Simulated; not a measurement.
# Fe8N: a trial structure relaxed, part 2 of 3

Where does Fe8N go from the start given, structure listed in a database for this formula (I4/mmm, No. 139)?

DFT PBE, scalar-relativistic, plane waves, PAW.

## 3. Coarse relaxation

Contents of input.yaml:

```yaml
crystal:
  lattice:
    - [-2.854189848, 2.854189848, 3.0929361117]
    - [2.854189848, -2.854189848, 3.0929361117]
    - [2.854189848, 2.854189848, -3.0929361117]
  atoms:
    - { symbol: Fe, position: [0.25, 0.75, 0.5], spin: 3.1 }
    - { symbol: Fe, position: [0.29861277, 0.29861277, 0.0], spin: 2.18 }
    - { symbol: Fe, position: [0.70138723, 0.70138723, 0.0], spin: 2.18 }
    - { symbol: Fe, position: [0.24106817, 0.24106817, 0.48213635], spin: 2.37 }
    - { symbol: Fe, position: [0.24106817, 0.75893183, 0.0], spin: 2.37 }
    - { symbol: Fe, position: [0.75893183, 0.24106817, 0.0], spin: 2.37 }
    - { symbol: Fe, position: [0.75893183, 0.75893183, 0.51786365], spin: 2.37 }
    - { symbol: Fe, position: [0.75, 0.25, 0.5], spin: 3.1 }
    - { symbol: "N", position: [0.0, 0.0, 0.0] }
basis:
  ecutwfc: 420
kpoints:
  mp_grid: { grid: [4, 4, 4] }
hamiltonian:
  xc: pbe
scf:
  occupations: { method: gaussian, width: 0.1 }
  lower_state_search: "off"
output:
  forces: true
  stress: true
  eigenvalues: true
  populations: true
magnetization:
  spin_polarized: true
relax:
  adjacent_minimum: "off"
  f_tol: 0.04
  max_steps: 70
  cell: { stress_tol: 0.4 }
```

The run is started by

```sh
$ dft run input.yaml --threads 1 --pin off --max-ram 2560MiB --backend cpu --events-out ev --progress --plain --runs-dir out
```

Standard output:

```text
Warning: RAYON_NUM_THREADS=1 ignored (pool sized by the plan → 1); use --threads N
Engine: dft, aarch64-unknown-linux-gnu
Pseudopotentials: kind: paw
Pseudopotential: Fe, paw, valence charge 16, recommended cutoff 420 eV (normal), Fe.paw
Pseudopotential: N, paw, valence charge 5, recommended cutoff 420 eV (normal), N.paw
Functional definition: PBE
  parameter kappa = 0.804
  parameter beta = 0.06672455060314922
  exchange = pbe_x(kappa = kappa, mu = beta*pi^2/3)
  correlation = pbe_c(beta = beta)
Crystal: 9 atoms, lattice volume = 100.785 Å³
Basis set: ecut = 420 eV, 1987 PW (Γ), exchange–correlation on 72×72×72 points (8 copies of the dense FFT grid, shifted against one another)
Bands: 92, of which v1, the nominal top of the filled ones, is band 67 counted from 1 (66 counted from 0)
Symmetry: 16 space group operations
Space group: I4/mmm (ITA 139), of the structure as read, at distance tolerance 4.7e-5 Å
Magnetic group: BNS 139.531 (UNI 1191), of the structure as read, at distance tolerance 4.7e-5 Å
k-points: 13 of 64
Non-local potential: Fe, projectors of the file, l = 0: 3, l = 1: 2, l = 2: 3, l = 3: 1
Non-local potential: N, projectors of the file, l = 0: 2, l = 1: 2, l = 2: 1
PAW form: soft (Blöchl's): semilocal exchange-correlation on the pseudo side does not see the compensation charge
PAW one-centre angular grid: Fe, 590 points (default); XC on 64 Gauss nodes
PAW one-centre angular grid: N, 110 points (default); XC on 64 Gauss nodes
Initial density: superposition of atomic densities (chi_scale 0.1, normalization cell, long waves kept (reshape's long-wave potential 0.04 eV rms))
Starting moments: Σ|m| = 20.04 μB on 8 of 9 sites
Initial wavefunctions: pseudopotential atomic-orbital guess
Functional: x = pbe(κ = 0.804, μ = 0.2195149727645171), c = pbe(β = 0.06672455060314922)
SCF iter   1: F=—  HF=-36227.924716 eV  |F-HF|=—  |Δ(HF+E_count)|=         —  Δρ=4.45e-2 (↑3.62e-2 ↓4.45e-2)  dr2=6.70e0  dr2_m=6.15e-1  M=18.330 μB ∫|m|=18.636 μB  β_m=0.30  ethr=3.10e-3  ⟨swp⟩=5.0  Hψ=7074  notcnv=0  defer=86
preconditioner: auto → Kerker (q_TF=auto, 2.857 Å⁻¹)  [metal: Δε(μ)=0.016 eV  Ē_g=7.744 eV  σ=0.100 eV  W_gap=0.09  n_scr=42 (ndim 8)  ℏωp=30.7 eV  f_vac=0.000  D(μ)=5.59/eV (n_scr^D=54)]
spin=Collinear: Kerker preconditioning applied to the charge; magnetization (m = ρ↑ − ρ↓) channel mixes plain (no charge-response kernel on spin).
SCF iter   2: F=—  HF=-36227.969317 eV  |F-HF|=—  |Δ(HF+E_count)|=   4.46e-2  Δρ=3.88e-2 (↑2.61e-2 ↓3.88e-2)  dr2=3.88e0  dr2_m=3.45e-1  M=18.536 μB ∫|m|=18.914 μB  β_m=1.00  ethr=3.10e-3  ⟨swp⟩=2.1  Hψ=3145  notcnv=0  defer=258
SCF iter   3: F=—  HF=-36228.247310 eV  |F-HF|=—  |Δ(HF+E_count)|=   2.78e-1  Δρ=4.78e-2 (↑1.52e-2 ↓4.78e-2)  dr2=4.21e0  dr2_m=4.10e-1  M=18.369 μB ∫|m|=19.154 μB  β_m=0.30  ethr=2.92e-3  ⟨swp⟩=2.2  Hψ=3076  notcnv=0  defer=258
SCF iter   4: F=—  HF=-36228.063189 eV  |F-HF|=—  |Δ(HF+E_count)|=   1.84e-1  Δρ=2.29e-2 (↑1.45e-2 ↓2.29e-2)  dr2=1.20e0  dr2_m=8.39e-2  M=18.627 μB ∫|m|=19.385 μB  β_m=0.30  ethr=2.92e-3  ⟨swp⟩=2.0  Hψ=3122  notcnv=0  defer=264
SCF iter   5: F=—  HF=-36228.080538 eV  |F-HF|=—  |Δ(HF+E_count)|=   1.73e-2  Δρ=1.74e-2 (↑1.32e-2 ↓1.74e-2)  dr2=8.18e-1  dr2_m=6.42e-2  M=18.655 μB ∫|m|=19.460 μB  β_m=1.00  ethr=9.02e-4  ⟨swp⟩=2.0  Hψ=2913  notcnv=0  defer=264
SCF iter   6: F=—  HF=-36228.031086 eV  |F-HF|=—  |Δ(HF+E_count)|=   4.95e-2  Δρ=7.22e-3 (↑7.22e-3 ↓5.42e-3)  dr2=5.30e-2  dr2_m=2.41e-2  M=18.697 μB ∫|m|=19.578 μB  β_m=0.30  ethr=6.15e-4  ⟨swp⟩=2.0  Hψ=2700  notcnv=0  defer=258
SCF iter   7: F=—  HF=-36228.065218 eV  |F-HF|=—  |Δ(HF+E_count)|=   3.41e-2  Δρ=5.56e-3 (↑4.86e-3 ↓5.56e-3)  dr2=1.16e-2  dr2_m=2.14e-2  M=18.699 μB ∫|m|=19.596 μB  β_m=0.30  ethr=3.98e-5  ⟨swp⟩=2.0  Hψ=3895  notcnv=0  defer=258
SCF iter   8: F=—  HF=-36228.086790 eV  |F-HF|=—  |Δ(HF+E_count)|=   2.16e-2  Δρ=4.11e-3 (↑4.11e-3 ↓3.97e-3)  dr2=2.57e-3  dr2_m=1.43e-2  M=18.721 μB ∫|m|=19.630 μB  β_m=0.30  ethr=8.75e-6  ⟨swp⟩=1.1  Hψ=2136  notcnv=0  defer=258
SCF iter   9: F=—  HF=-36228.097713 eV  |F-HF|=—  |Δ(HF+E_count)|=   1.09e-2  Δρ=3.34e-3 (↑3.22e-3 ↓3.34e-3)  dr2=3.76e-4  dr2_m=9.75e-3  M=18.737 μB ∫|m|=19.656 μB  β_m=0.30  ethr=1.93e-6  ⟨swp⟩=2.2  Hψ=3291  notcnv=0  defer=258
SCF iter  10: F=—  HF=-36228.104549 eV  |F-HF|=—  |Δ(HF+E_count)|=   6.84e-3  Δρ=3.39e-3 (↑2.52e-3 ↓3.39e-3)  dr2=1.42e-3  dr2_m=7.99e-3  M=18.755 μB ∫|m|=19.681 μB  β_m=0.30  ethr=2.82e-7  ⟨swp⟩=2.0  Hψ=3866  notcnv=0  defer=258
SCF iter  11: F=—  HF=-36228.108157 eV  |F-HF|=—  |Δ(HF+E_count)|=   3.61e-3  Δρ=2.71e-3 (↑2.21e-3 ↓2.71e-3)  dr2=4.19e-4  dr2_m=5.57e-3  M=18.767 μB ∫|m|=19.699 μB  β_m=0.30  ethr=2.82e-7  ⟨swp⟩=2.0  Hψ=3321  notcnv=0  defer=258
SCF iter  12: F=—  HF=-36228.110178 eV  |F-HF|=—  |Δ(HF+E_count)|=   2.02e-3  Δρ=2.18e-3 (↑2.18e-3 ↓1.75e-3)  dr2=4.95e-4  dr2_m=3.50e-3  M=18.775 μB ∫|m|=19.713 μB  β_m=1.00  ethr=2.82e-7  ⟨swp⟩=2.0  Hψ=3024  notcnv=0  defer=258
SCF iter  13: F=—  HF=-36228.110620 eV  |F-HF|=—  |Δ(HF+E_count)|=   4.42e-4  Δρ=1.02e-3 (↑5.26e-4 ↓1.02e-3)  dr2=5.44e-4  dr2_m=5.15e-4  M=18.788 μB ∫|m|=19.737 μB  β_m=0.30  ethr=2.82e-7  ⟨swp⟩=2.0  Hψ=3764  notcnv=0  defer=258
SCF iter  14: F=—  HF=-36228.111711 eV  |F-HF|=—  |Δ(HF+E_count)|=   1.09e-3  Δρ=7.35e-4 (↑7.35e-4 ↓5.96e-4)  dr2=1.89e-5  dr2_m=4.06e-4  M=18.794 μB ∫|m|=19.745 μB  β_m=0.30  ethr=2.82e-7  ⟨swp⟩=2.0  Hψ=2624  notcnv=0  defer=258
SCF iter  15: F=—  HF=-36228.112337 eV  |F-HF|=—  |Δ(HF+E_count)|=   6.26e-4  Δρ=1.04e-3 (↑5.65e-4 ↓1.04e-3)  dr2=4.87e-4  dr2_m=5.65e-4  M=18.800 μB ∫|m|=19.754 μB  β_m=0.30  ethr=1.42e-8  ⟨swp⟩=2.0  Hψ=3883  notcnv=0  defer=258
SCF iter  16: F=—  HF=-36228.112663 eV  |F-HF|=—  |Δ(HF+E_count)|=   3.26e-4  Δρ=6.34e-4 (↑6.34e-4 ↓6.28e-4)  dr2=2.44e-6  dr2_m=3.67e-4  M=18.804 μB ∫|m|=19.759 μB  β_m=0.30  ethr=1.42e-8  ⟨swp⟩=2.0  Hψ=3853  notcnv=0  defer=258
Mixer restart at iter 16: flushing history
spin-set hold released at iteration 16 (site moments' squared step at or under half its running peak, from the soft ceiling on): the magnetisation degrees of freedom join the quasi-Newton model from the next iteration; the mixer history was flushed
SCF iter  17: F=—  HF=-36228.112860 eV  |F-HF|=—  |Δ(HF+E_count)|=   1.97e-4  Δρ=6.90e-4 (↑5.49e-4 ↓6.90e-4)  dr2=3.44e-5  dr2_m=3.53e-4  M=18.808 μB ∫|m|=19.765 μB  β_m=0.65  ethr=1.83e-9  ⟨swp⟩=2.0  Hψ=3886  notcnv=0  defer=258
SCF iter  18: F=—  HF=-36228.113350 eV  |F-HF|=—  |Δ(HF+E_count)|=   4.90e-4  Δρ=1.04e-3 (↑9.97e-4 ↓1.04e-3)  dr2=3.85e-3  dr2_m=6.57e-5  M=18.818 μB ∫|m|=19.780 μB  β_m=0.22  ethr=1.83e-9  ⟨swp⟩=3.2  Hψ=5223  notcnv=0  defer=258  recentre
SCF iter  19: F=—  HF=-36228.113108 eV  |F-HF|=—  |Δ(HF+E_count)|=   2.42e-4  Δρ=5.11e-4 (↑3.84e-4 ↓5.11e-4)  dr2=7.95e-5  dr2_m=1.72e-4  M=18.817 μB ∫|m|=19.777 μB  β_m=0.42  ethr=1.83e-9  ⟨swp⟩=3.1  Hψ=4754  notcnv=0  defer=258
SCF iter  20: F=—  HF=-36228.113199 eV  |F-HF|=—  |Δ(HF+E_count)|=   9.14e-5  Δρ=4.16e-4 (↑1.37e-4 ↓4.16e-4)  dr2=3.13e-4  dr2_m=3.08e-5  M=18.830 μB ∫|m|=19.794 μB  β_m=0.37  ethr=1.83e-9  ⟨swp⟩=3.1  Hψ=4549  notcnv=0  defer=258
SCF iter  21: F=—  HF=-36228.113201 eV  |F-HF|=—  |Δ(HF+E_count)|=   1.44e-6  Δρ=7.63e-5 (↑4.61e-5 ↓7.63e-5)  dr2=4.76e-6  dr2_m=2.81e-6  M=18.829 μB ∫|m|=19.793 μB  β_m=0.69  ethr=1.83e-9  ⟨swp⟩=2.5  Hψ=4057  notcnv=0  defer=258
SCF iter  22: F=—  HF=-36228.113208 eV  |F-HF|=—  |Δ(HF+E_count)|=   7.51e-6  Δρ=4.65e-5 (↑1.90e-5 ↓4.65e-5)  dr2=2.32e-6  dr2_m=6.25e-7  M=18.829 μB ∫|m|=19.792 μB  β_m=0.84  ethr=1.83e-9  ⟨swp⟩=2.0  Hψ=3396  notcnv=0  defer=258
SCF iter  23: F=—  HF=-36228.113208 eV  |F-HF|=—  |Δ(HF+E_count)|=   3.02e-8  Δρ=2.07e-5 (↑6.34e-6 ↓2.07e-5)  dr2=5.12e-7  dr2_m=1.05e-7  M=18.828 μB ∫|m|=19.792 μB  β_m=0.86  ethr=1.75e-9  ⟨swp⟩=1.3  Hψ=2185  notcnv=0  defer=258
SCF iter  24: F=—  HF=-36228.113208 eV  |F-HF|=—  |Δ(HF+E_count)|=   1.29e-8  Δρ=1.32e-5 (↑6.13e-6 ↓1.32e-5)  dr2=3.85e-7  dr2_m=1.61e-8  M=18.828 μB ∫|m|=19.792 μB  β_m=0.93  ethr=3.85e-10  ⟨swp⟩=2.0  Hψ=2568  notcnv=0  defer=258
SCF iter  25: F=-36228.113208 eV  HF=-36228.113208 eV  |F-HF|=5.59e-8  |Δ(HF+E_count)|=   1.14e-8  Δρ=4.85e-6 (↑3.25e-6 ↓4.85e-6)  dr2=5.39e-8  dr2_m=1.78e-9  M=18.828 μB ∫|m|=19.792 μB  ethr=7.52e-11  ⟨swp⟩=8.5  Hψ=9475  notcnv=0
SCF 1 converged in 25 iterations: F = -36228.113208 eV  dr2 = 5.39e-8
relax step   1: F+E_penalty+E_count = -36228.11320802 eV  Δ(F+E_penalty+E_count) = +0.000e0 eV  max|allowed force component| = 5.213e-1 eV/Å  Δτ_max = 0.0000 Å  P = -1.836 GPa  Ω = 100.785 Å³  (25 SCF iters, dr2 threshold 1.00e-7 eV, accepted)
[... 17 lines left out ...]
relax step   2: F+E_penalty+E_count = -36228.12926461 eV  Δ(F+E_penalty+E_count) = -1.606e-2 eV  max|allowed force component| = 3.797e-1 eV/Å  Δτ_max = 0.0113 Å  P = -0.922 GPa  Ω = 100.214 Å³  energy of the carried Pulay correction = +6.884e-4 eV  (9 SCF iters, dr2 threshold 9.00e-7 eV, accepted)
[... 16 lines left out ...]
relax step   3: F+E_penalty+E_count = -36228.14020597 eV  Δ(F+E_penalty+E_count) = -1.094e-2 eV  max|allowed force component| = 9.248e-2 eV/Å  Δτ_max = 0.0300 Å  P = +0.019 GPa  Ω = 99.666 Å³  energy of the carried Pulay correction = +1.353e-3 eV  (10 SCF iters, dr2 threshold 9.00e-7 eV, accepted)
[... 14 lines left out ...]
relax step   4: F+E_penalty+E_count = -36228.14122574 eV  Δ(F+E_penalty+E_count) = -1.020e-3 eV  max|allowed force component| = 1.375e-2 eV/Å  Δτ_max = 0.0067 Å  P = +0.068 GPa  Ω = 99.651 Å³  energy of the carried Pulay correction = +1.372e-3 eV  (9 SCF iters, dr2 threshold 5.35e-7 eV, accepted)
[... 12 lines left out ...]
relax step   5: F+E_penalty+E_count = -36228.14009800 eV  Δ(F+E_penalty+E_count) = +1.128e-3 eV  max|allowed force component| = 1.410e-2 eV/Å  Δτ_max = 0.0000 Å  P = +0.064 GPa  Ω = 99.651 Å³  stress off target by 7.48e-2 GPa  SCF on the basis re-selected at this cell (its energy is not comparable with the rows above)  (7 SCF iters)
basis re-selected at this cell: Δ(F+E_penalty+E_count) = +1.128e-3 eV, ΔP = -0.004 GPa vs the last step (what re-selecting the basis moved, of the pressure what is left beyond the Pulay correction that the steps carried, after the strain that the cell walked since its last selection, with what the two solves' SCF thresholds leave and, on support functions, any second-order correction that the steps lacked; it is no measure of the basis error at this ecutwfc). This SCF's stress stands 7.48e-2 GPa from its target on what of the cell is left free (relax.cell.stress_tol is 4.00e-1 GPa) and its largest allowed force component is 1.41e-2 eV/Å (relax.f_tol is 4.00e-2 eV/Å): within both
SCF converged after 7 iterations
Magnetization: 18.6237 μB (75.8118 up, 57.1882 down)
Absolute magnetization: 19.5806 μB (∫|ρ↑−ρ↓|, with the PAW one-centre terms)
Spin contamination: 0.3011 ħ² per cell (⟨S²⟩ above its minimum at these occupations)
Per-site moments (μB) at R_I (Å): [(2.8037345586573923, 1.0455309656576957), (1.9071010531190566, 0.749986192162214), (1.9071010531190562, 0.749986192162214), (2.1502032250767726, 0.803945788430922), (2.1502032250767695, 0.8039457884309222), (2.1502032250767695, 0.8039457884309222), (2.1502032250767735, 0.803945788430922), (2.8037345586573923, 1.0455309656576957), (-0.05971897210725781, 0.749986192162214)]
Free energy (F): -36228.140098 eV
Harris-Foulkes:  -36228.140098 eV  (|F-HF|=1.72e-9)
Internal energy: -36228.117479 eV  (E = F + TS)
E sigma→0 (E₀):  -36228.128789 eV
Entropy (-TS):   -0.022619 eV (-2.513 meV/atom)
Fermi energy:    17.849223 eV
--- Per-component energies (eV) ---
  E_band       = -1779.918576
  E_kinetic    = 2928.087599
  E_local      = -17251.005057  (includes V_loc(G=0)·N_el)
  E_nonlocal   = 1801.213094
  E_hartree    = 7220.718548
  E_xc         = -1000.768266
  E_vxc        = -1287.688053  (∫ρ·V_xc dr)
  E_paw        = -11059.910161  (= ΣΔE_a)
  E_vpaw       = -2411.967714  (= ΣTr[D̂ρ^β])
  E_aug_tail   = 0.007364  (compensation charges beyond the density's cutoff)
  E_ewald      = -18866.460600
  E_smearing   = -0.022619  (= −TS)
  E_closure    = 0.000000  (closes the sum)
  Σ components = -36228.140098   (vs F -36228.140098, Δ=0.00e0)
--- Forces (eV/Å), atoms counted from 1 ---
  atom   1  Fe    -0.00000000    -0.00000000     0.00000000
  atom   2  Fe     0.00000000     0.00000000    -0.01410484
  atom   3  Fe     0.00000000     0.00000000     0.01410484
  atom   4  Fe    -0.00293131    -0.00293131     0.00000000
  atom   5  Fe     0.00293131    -0.00293131     0.00000000
  atom   6  Fe    -0.00293131     0.00293131     0.00000000
  atom   7  Fe     0.00293131     0.00293131     0.00000000
  atom   8  Fe     0.00000000    -0.00000000     0.00000000
  atom   9  N     -0.00000000     0.00000000     0.00000000
  max |Σ_I F_I| component: 5.20e-18 eV/Å
--- Stress (GPa, compression-positive) ---
        0.058760       0.000000      -0.000000
        0.000000       0.058760       0.000000
       -0.000000      -0.000000       0.074765
  P = ⅓ Tr σ = 0.0641 GPa (0.641 kbar)
--- Band table (eV; the first three rows and the last of 26) ---
  k-point 0 ↑: bands = ["-70.6341", "-70.6270", "-70.5052", "-70.4812", "-70.4173", "-70.4173", "-70.4128", "-70.4049", "-36.8946", "-36.7484", "-36.7484", "-36.7379", "-36.7379", "-36.7328", "-36.7308", "-36.6550", "-36.6550", "-36.6543", "-36.5537", "-36.5265", "-36.5000", "-36.5000", "-36.4157", "-36.3761", "-36.3611", "-36.3611", "-36.3493", "-36.3480", "-36.3429", "-36.3429", "-36.3200", "-36.3200", "0.9534", "10.3151", "10.3151", "10.3278", "10.5348", "12.9834", "13.0162", "13.0170", "13.0409", "13.5988", "13.8452", "13.8452", "13.9589", "13.9589", "14.3891", "14.5498", "14.5673", "15.1193", "15.1193", "15.4633", "15.6145", "15.6145", "16.0274", "16.0395", "16.1587", "16.2209", "16.2209", "16.4274", "16.4947", "16.5589", "16.5589", "16.5880", "16.6114", "16.6355", "16.6768", "16.9175", "16.9175", "17.3947", "17.4791", "17.4791", "17.6268", "17.6417", "17.6417", "17.7013", "17.8224", "18.1557", "18.1557", "19.1654", "20.8480", "20.8480", "22.8732", "23.6835", "24.4399", "24.7332", "24.7332", "25.0980", "27.4714", "27.7227", "29.9273", "29.9273"]
[... 3 lines left out ...]
--- Relaxed structure (4 steps of the walk, 4 accepted, 1 SCFs on fresh bases) ---
  F+E_penalty+E_count = -36228.14009800 eV   max|allowed force component| = 1.410e-2 eV/Å   (the final SCF, on the basis selected at the relaxed cell)
  cell:  # Å, volume = 99.6505 Å³
    - [-2.8337055224486427, 2.8337055224486427, 3.1024877950921534]
    - [2.8337055224486427, -2.8337055224486427, 3.1024877950921534]
    - [2.8337055224486427, 2.8337055224486427, -3.1024877950921534]
  atoms:
    - { symbol: Fe, position: [0.25000000000000006, 0.75, 0.5] }
    - { symbol: Fe, position: [0.29301458453951235, 0.29301458453951235, -4.6427745145332626e-20] }
    - { symbol: Fe, position: [0.7069854154604877, 0.7069854154604877, -4.6427745145332626e-20] }
    - { symbol: Fe, position: [0.24316614035447393, 0.24316614035447393, 0.48633228070894785] }
    - { symbol: Fe, position: [0.24316614035447393, 0.7568338596455261, 0.0] }
    - { symbol: Fe, position: [0.7568338596455261, 0.24316614035447393, 0.0] }
    - { symbol: Fe, position: [0.7568338596455261, 0.7568338596455261, 0.5136677192910521] }
    - { symbol: Fe, position: [0.75, 0.25000000000000006, 0.5] }
    - { symbol: N, position: [-2.191067418944675e-19, -1.3891336391616586e-19, -4.642774514533259e-20] }
--- Löwdin populations: 9 sites ---
  site symbol       q [e]    m [muB]
     0     Fe     15.6768     2.8459
     1     Fe     15.7092     2.1173
     2     Fe     15.7092     2.1173
     3     Fe     15.7030     2.3128
     4     Fe     15.7030     2.3128
     5     Fe     15.7030     2.3128
     6     Fe     15.7030     2.3128
     7     Fe     15.6768     2.8459
     8      N      5.7074    -0.0625
  spilling = 0.012846 (of n_electrons = 133.000000)
```

Run time: 2.2 min. Hardware: 1 thread of Arm Neoverse V1, shared host; peak memory 0.54 GiB.

Relaxation path:

```
step  E - E(step 1) (eV/cell)  largest force component (eV/Å)  pressure (GPa)  volume (Å³)
   1                   0.0000                          0.5213           -1.84       100.79
   2                  -0.0161                          0.3797           -0.92       100.21
   3                  -0.0270                          0.0925            0.02        99.67
   4                  -0.0280                          0.0137            0.07        99.65
   5                  -0.0269                          0.0141            0.06        99.65
```

Step 1 is the start. Step 5 repeats the geometry before it on a plane-wave basis chosen anew for that cell, so its energy need not be comparable with the rows above.

Lengths and angles in the start's conventional setting:

|  | before | after | change |
| --- | --- | --- | --- |
| a (Å) | 5.708 | 5.667 | -0.7 % |
| b (Å) | 5.708 | 5.667 | -0.7 % |
| c (Å) | 6.186 | 6.205 | +0.3 % |
| volume (Å³/atom) | 11.20 | 11.07 | -1.1 % |
| shortest distance (Å) | 1.847 | 1.818 | -1.6 % |
| space group (0.01 Å) | I4/mmm | I4/mmm | same |

Forces and stress were held to the start's 16 operations: a distortion of lower symmetry was not tested.

Site by site:

```csv
atom,moment in the atom's sphere (μB),Löwdin electrons
Fe1,2.80,15.68
Fe2,1.91,15.71
Fe3,1.91,15.71
Fe4,2.15,15.70
Fe5,2.15,15.70
Fe6,2.15,15.70
Fe7,2.15,15.70
Fe8,2.80,15.68
N9,-0.06,5.71
```

The Löwdin counts miss 1.71 of the 133 electrons, which the atomic orbitals do not span, so they are no charges.

[end of part 2 of 3]
